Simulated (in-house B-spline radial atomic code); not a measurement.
# Rn⁸²⁺: ionisation energy by several methods

Wanted: one ionisation energy, Rn⁸²⁺ to configuration [He] 2s1, up the ladder of functionals.

The numbers are computed with in-house B-spline radial atomic code version 1 (scalar-relativistic (X2C), several functionals, spin-polarised; spherical all-electron atom at the radial basis limit), except any that are marked as measured or tabulated.

### Step 1. What is computed

| Property | Result |
| --- | --- |
| element | radon (Z = 86) |
| charge | +82 |
| electrons | 4 |
| configuration | [He] 2s2 |
| nucleus | Fermi, rms radius 5.691 fm |

Outer shells as boxes (Hund's rule):

[He] 2s2
```
[He] core
2s [↑↓]
```

Where spins are not typed, each open shell is filled with up spins first.

### Step 2. PW91, a GGA

Input settings:

```ini
Z = 86
electrons = 4.0
configuration = [He] 2s2
hamiltonian = x2c
method = pw91,pw91
spin_polarised = True
nucleus = fermi
rms_radius = 5.6915
mass_number = 222
atomic_mass = 222.017576017
speed_of_light = 137.035999084
```

From the run's result record (rounded, not every field):

```text
{
  "status": "converged",
  "scf [iteration, energy, orbital gradient]": [
    [1, -10274.0500287, 9.96],
    [2, -10281.3607719, 0.121],
    [3, -10281.3617436, 0.0597],
    [4, -10281.3619799, 0.0295],
    [5, -10281.3620558, 0.000387],
    [6, -10281.3620558, 2.81e-07]
  ],
  "energy [hartree]": {"total": -10281.3620558, "kinetic": 13512.2655109, "nuclear": -23958.8361914, "coulomb": 258.665979329, "xc": -93.4573546543},
  "orbitals [hartree, bohr; up spins, the down spins are equal]": [
    ["name", "occ", "eps", "<r>", "<r^2>", "<1/r>", "r_max"],
    ["1s up", 1.0, -4017.5688, 0.014088, 0.00028327, 124.24, 0.0080713],
    ["2s up", 1.0, -1006.3614, 0.059895, 0.0043032, 30.812, 0.051897]
  ],
  "sum_r [bohr^k]": {"-1": 310.0988, "1": 0.1479669, "2": 0.009172976},
  "radius_at_0.001 [bohr]": 0.2426,
  "radius_enclosing [bohr]": {"0.5": 0.02761, "0.9": 0.07906, "0.99": 0.1207},
  "slater [hartree]": {
    "F0(1s up,1s up)": 68.829,
    "F0(1s up,1s down)": 68.829,
    "F0(1s up,2s up)": 22.64,
    "G0(1s up,2s up)": 3.4519,
    "F0(1s up,2s down)": 22.64,
    "F0(1s down,1s down)": 68.829,
    "F0(1s down,2s up)": 22.64,
    "F0(1s down,2s down)": 22.64,
    "G0(1s down,2s down)": 3.4519,
    "F0(2s up,2s up)": 15.225,
    "F0(2s up,2s down)": 15.225,
    "F0(2s down,2s down)": 15.225
  },
  "ionisation_energy [hartree]": 1012.33107
}
```

Wall time 0.06 s (1 thread, shared host).

The run also solves the next ion with the same method; the record keeps the difference, ionisation_energy. radius_at_0.001 is where the density falls to 0.001 electrons per bohr³.

Radial density 4πr²n(r) and radial functions P(r) = rR(r):

| r (bohr) | 4πr²n | 1s down | 2s down |
| --- | --- | --- | --- |
| 0.000856 | 21.32 | 3.0132 | 1.2570 |
| 0.00114 | 29.63 | 3.5541 | 1.4774 |
| 0.00153 | 40.86 | 4.1773 | 1.7269 |
| 0.00204 | 54.77 | 4.8417 | 1.9853 |
| 0.00272 | 71.33 | 5.5355 | 2.2413 |
| 0.00364 | 89.62 | 6.2221 | 2.4686 |
| 0.00486 | 106.6 | 6.8153 | 2.6157 |
| 0.00649 | 118.0 | 7.2204 | 2.6166 |
| 0.00868 | 118.3 | 7.3139 | 2.3811 |
| 0.0116 | 103.8 | 6.9731 | 1.8125 |
| 0.0155 | 76.57 | 6.1304 | 0.8384 |
| 0.0207 | 47.33 | 4.8365 | -0.5246 |
| 0.0276 | 30.62 | 3.3080 | -2.0898 |
| 0.0369 | 31.23 | 1.8546 | -3.4896 |
| 0.0493 | 36.35 | 0.8013 | -4.1870 |
| 0.0658 | 29.59 | 0.2450 | -3.8389 |
| 0.0880 | 13.74 | 0.0463 | -2.6211 |
| 0.117 | 3.242 | 0.0049 | -1.2732 |
| 0.157 | 0.2888 | 0.0002 | -0.3800 |
| 0.210 | 0.007806 | 0.0000 | -0.0625 |

Clear maxima of the radial density (full grid of the record): 0.0075, 0.049 bohr.

### Step 3. LDA (PW92)

Settings: those of step 2 with these lines changed.

```diff
@@ -4,3 +4,3 @@
 hamiltonian = x2c
-method = pw91,pw91
+method = lda,pw
 spin_polarised = True
```

Main fields:

```text
{
  "status": "converged",
  "iterations": 6,
  "energy [hartree]": {"total": -10269.4382025, "kinetic": 13487.0878544, "nuclear": -23933.5264694, "coulomb": 258.447066946, "xc": -81.4466544143},
  "orbitals [hartree, bohr; up spins, the down spins are equal]": [
    ["name", "occ", "eps", "<r>"],
    ["1s up", 1.0, -4013.5165, 0.014101],
    ["2s up", 1.0, -1005.4714, 0.059929]
  ],
  "sum_r [bohr^k]": {"-1": 309.7261, "1": 0.148059, "2": 0.009182729},
  "ionisation_energy [hartree]": 1011.31289
}
```

Wall time 0.05 s (1 thread, shared host).

### Step 4. TPSS, a meta-GGA

Settings: those of step 3 with these lines changed.

```diff
@@ -4,3 +4,3 @@
 hamiltonian = x2c
-method = lda,pw
+method = tpss,tpss
 spin_polarised = True
```

Main fields:

```text
{
  "status": "converged",
  "iterations": 7,
  "energy [hartree]": {"total": -10280.9910059, "kinetic": 13508.6650424, "nuclear": -23955.2382023, "coulomb": 258.664479053, "xc": -93.082325079},
  "orbitals [hartree, bohr; up spins, the down spins are equal]": [
    ["name", "occ", "eps", "<r>"],
    ["1s up", 1.0, -4018.872, 0.014084],
    ["2s up", 1.0, -1006.5381, 0.059897]
  ],
  "sum_r [bohr^k]": {"-1": 310.0386, "1": 0.1479635, "2": 0.009171889},
  "ionisation_energy [hartree]": 1012.17902
}
```

Wall time 0.09 s (1 thread, shared host).

Meta-GGA runs start from a PBE run whose iterations are not counted.

### Step 5. LDA (VWN5)

Settings: those of step 4 with these lines changed.

```diff
@@ -4,3 +4,3 @@
 hamiltonian = x2c
-method = tpss,tpss
+method = lda,vwn
 spin_polarised = True
```

Main fields:

```text
{
  "status": "converged",
  "iterations": 6,
  "energy [hartree]": {"total": -10269.4394261, "kinetic": 13487.0870586, "nuclear": -23933.525664, "coulomb": 258.447053866, "xc": -81.4478746074},
  "orbitals [hartree, bohr; up spins, the down spins are equal]": [
    ["name", "occ", "eps", "<r>"],
    ["1s up", 1.0, -4013.5166, 0.014101],
    ["2s up", 1.0, -1005.4718, 0.059929]
  ],
  "sum_r [bohr^k]": {"-1": 309.7261, "1": 0.148059, "2": 0.00918273},
  "ionisation_energy [hartree]": 1011.31368
}
```

Run time: 0.05 s. Hardware: 1 thread, shared host.

### Step 6. B97-1, a global hybrid

Settings: those of step 5 with these lines changed.

```diff
@@ -4,3 +4,3 @@
 hamiltonian = x2c
-method = lda,vwn
+method = b97_1
 spin_polarised = True
```

Main fields:

```text
{
  "status": "converged",
  "iterations": 6,
  "energy [hartree]": {"total": -10281.0376099, "kinetic": 13510.1122188, "nuclear": -23956.6751755, "coulomb": 258.654457236, "exact_exchange": -19.1012474662, "xc": -74.0278629543},
  "orbitals [hartree, bohr; up spins, the down spins are equal]": [
    ["name", "occ", "eps", "<r>"],
    ["1s up", 1.0, -4022.641, 0.014083],
    ["2s up", 1.0, -1007.4758, 0.059904]
  ],
  "sum_r [bohr^k]": {"-1": 310.065, "1": 0.1479742, "2": 0.009173468},
  "ionisation_energy [hartree]": 1012.14045
}
```

It took 0.07 s on 1 thread, shared host.

### Step 7. CAM-B3LYP, a range-separated hybrid

Settings: those of step 6 with these lines changed.

```diff
@@ -4,3 +4,3 @@
 hamiltonian = x2c
-method = b97_1
+method = camb3lyp
 spin_polarised = True
```

Main fields:

```text
{
  "status": "converged",
  "iterations": 6,
  "energy [hartree]": {"total": -10281.2242087, "kinetic": 13510.5540327, "nuclear": -23957.126891, "coulomb": 258.665877522, "exact_exchange": -17.6247843009, "xc": -75.6924435212},
  "orbitals [hartree, bohr; up spins, the down spins are equal]": [
    ["name", "occ", "eps", "<r>"],
    ["1s up", 1.0, -4022.6717, 0.014084],
    ["2s up", 1.0, -1007.5215, 0.059897]
  ],
  "sum_r [bohr^k]": {"-1": 310.0702, "1": 0.1479634, "2": 0.009172113},
  "ionisation_energy [hartree]": 1012.17511
}
```

Wall time 0.08 s (1 thread, shared host).

### Step 8. AM05, a GGA

Settings: those of step 7 with these lines changed.

```diff
@@ -4,3 +4,3 @@
 hamiltonian = x2c
-method = camb3lyp
+method = am05
 spin_polarised = True
```

Main fields:

```text
{
  "status": "converged",
  "iterations": 6,
  "energy [hartree]": {"total": -10271.9732992, "kinetic": 13492.6200753, "nuclear": -23939.0830909, "coulomb": 258.488900837, "xc": -83.9991844952},
  "orbitals [hartree, bohr; up spins, the down spins are equal]": [
    ["name", "occ", "eps", "<r>"],
    ["1s up", 1.0, -4013.9044, 0.014097],
    ["2s up", 1.0, -1005.5908, 0.059924]
  ],
  "sum_r [bohr^k]": {"-1": 309.8097, "1": 0.1480418, "2": 0.009180589},
  "ionisation_energy [hartree]": 1011.35788
}
```

Wall time 0.05 s (1 thread, shared host).

### Step 9. The ladder

| method | rung | total energy (hartree) | ΔSCF (eV) | −ε highest (eV) | ΔSCF less tabulated (eV) |
| --- | --- | --- | --- | --- | --- |
| LDA (PW92) | LDA | -10269.4382 | 27519.2 | 27360.3 (2s up) | +29.2 |
| LDA (VWN5) | LDA | -10269.4394 | 27519.2 | 27360.3 (2s up) | +29.2 |
| PW91 | GGA | -10281.3621 | 27546.9 | 27384.5 (2s up) | +56.9 |
| AM05 | GGA | -10271.9733 | 27520.4 | 27363.5 (2s up) | +30.4 |
| TPSS | meta-GGA | -10280.9910 | 27542.8 | 27389.3 (2s up) | +52.8 |
| B97-1 | global hybrid | -10281.0376 | 27541.7 | 27414.8 (2s up) | +51.7 |
| CAM-B3LYP | range-separated hybrid | -10281.2242 | 27542.7 | 27416.1 (2s up) | +52.7 |

**Reading.** Against the tabulated ionisation energy, 27490 ± 170 eV (tabulated theoretical; NIST Atomic Spectra Database), the best here is LDA (PW92) (+29.2 eV) and the worst PW91 (+56.9 eV, or 0.21 %). Mean absolute error by rung (exchange-only levels left out): LDA 29.24 eV, GGA 43.69 eV, meta-GGA 52.79 eV, global hybrid 51.74 eV, range-separated hybrid 52.69 eV. The table's own uncertainty is as large as these misses, so the order means little. Relativistic terms that these runs lack can be as large as the gaps between close methods, so the nearest may be so by luck. Spin-orbit coupling is left out.

What each method cost (CPU seconds, one thread, shared host; runs marked * also made radial tables):

| method | CPU time | miss (eV) |
| --- | --- | --- |
| LDA (PW92) | 0.05 s | +29.2 |
| LDA (VWN5) | 0.05 s | +29.2 |
| AM05 | 0.05 s | +30.4 |
| PW91* | 0.06 s | +56.9 |
| B97-1 | 0.07 s | +51.7 |
| CAM-B3LYP | 0.08 s | +52.7 |
| TPSS | 0.09 s | +52.8 |
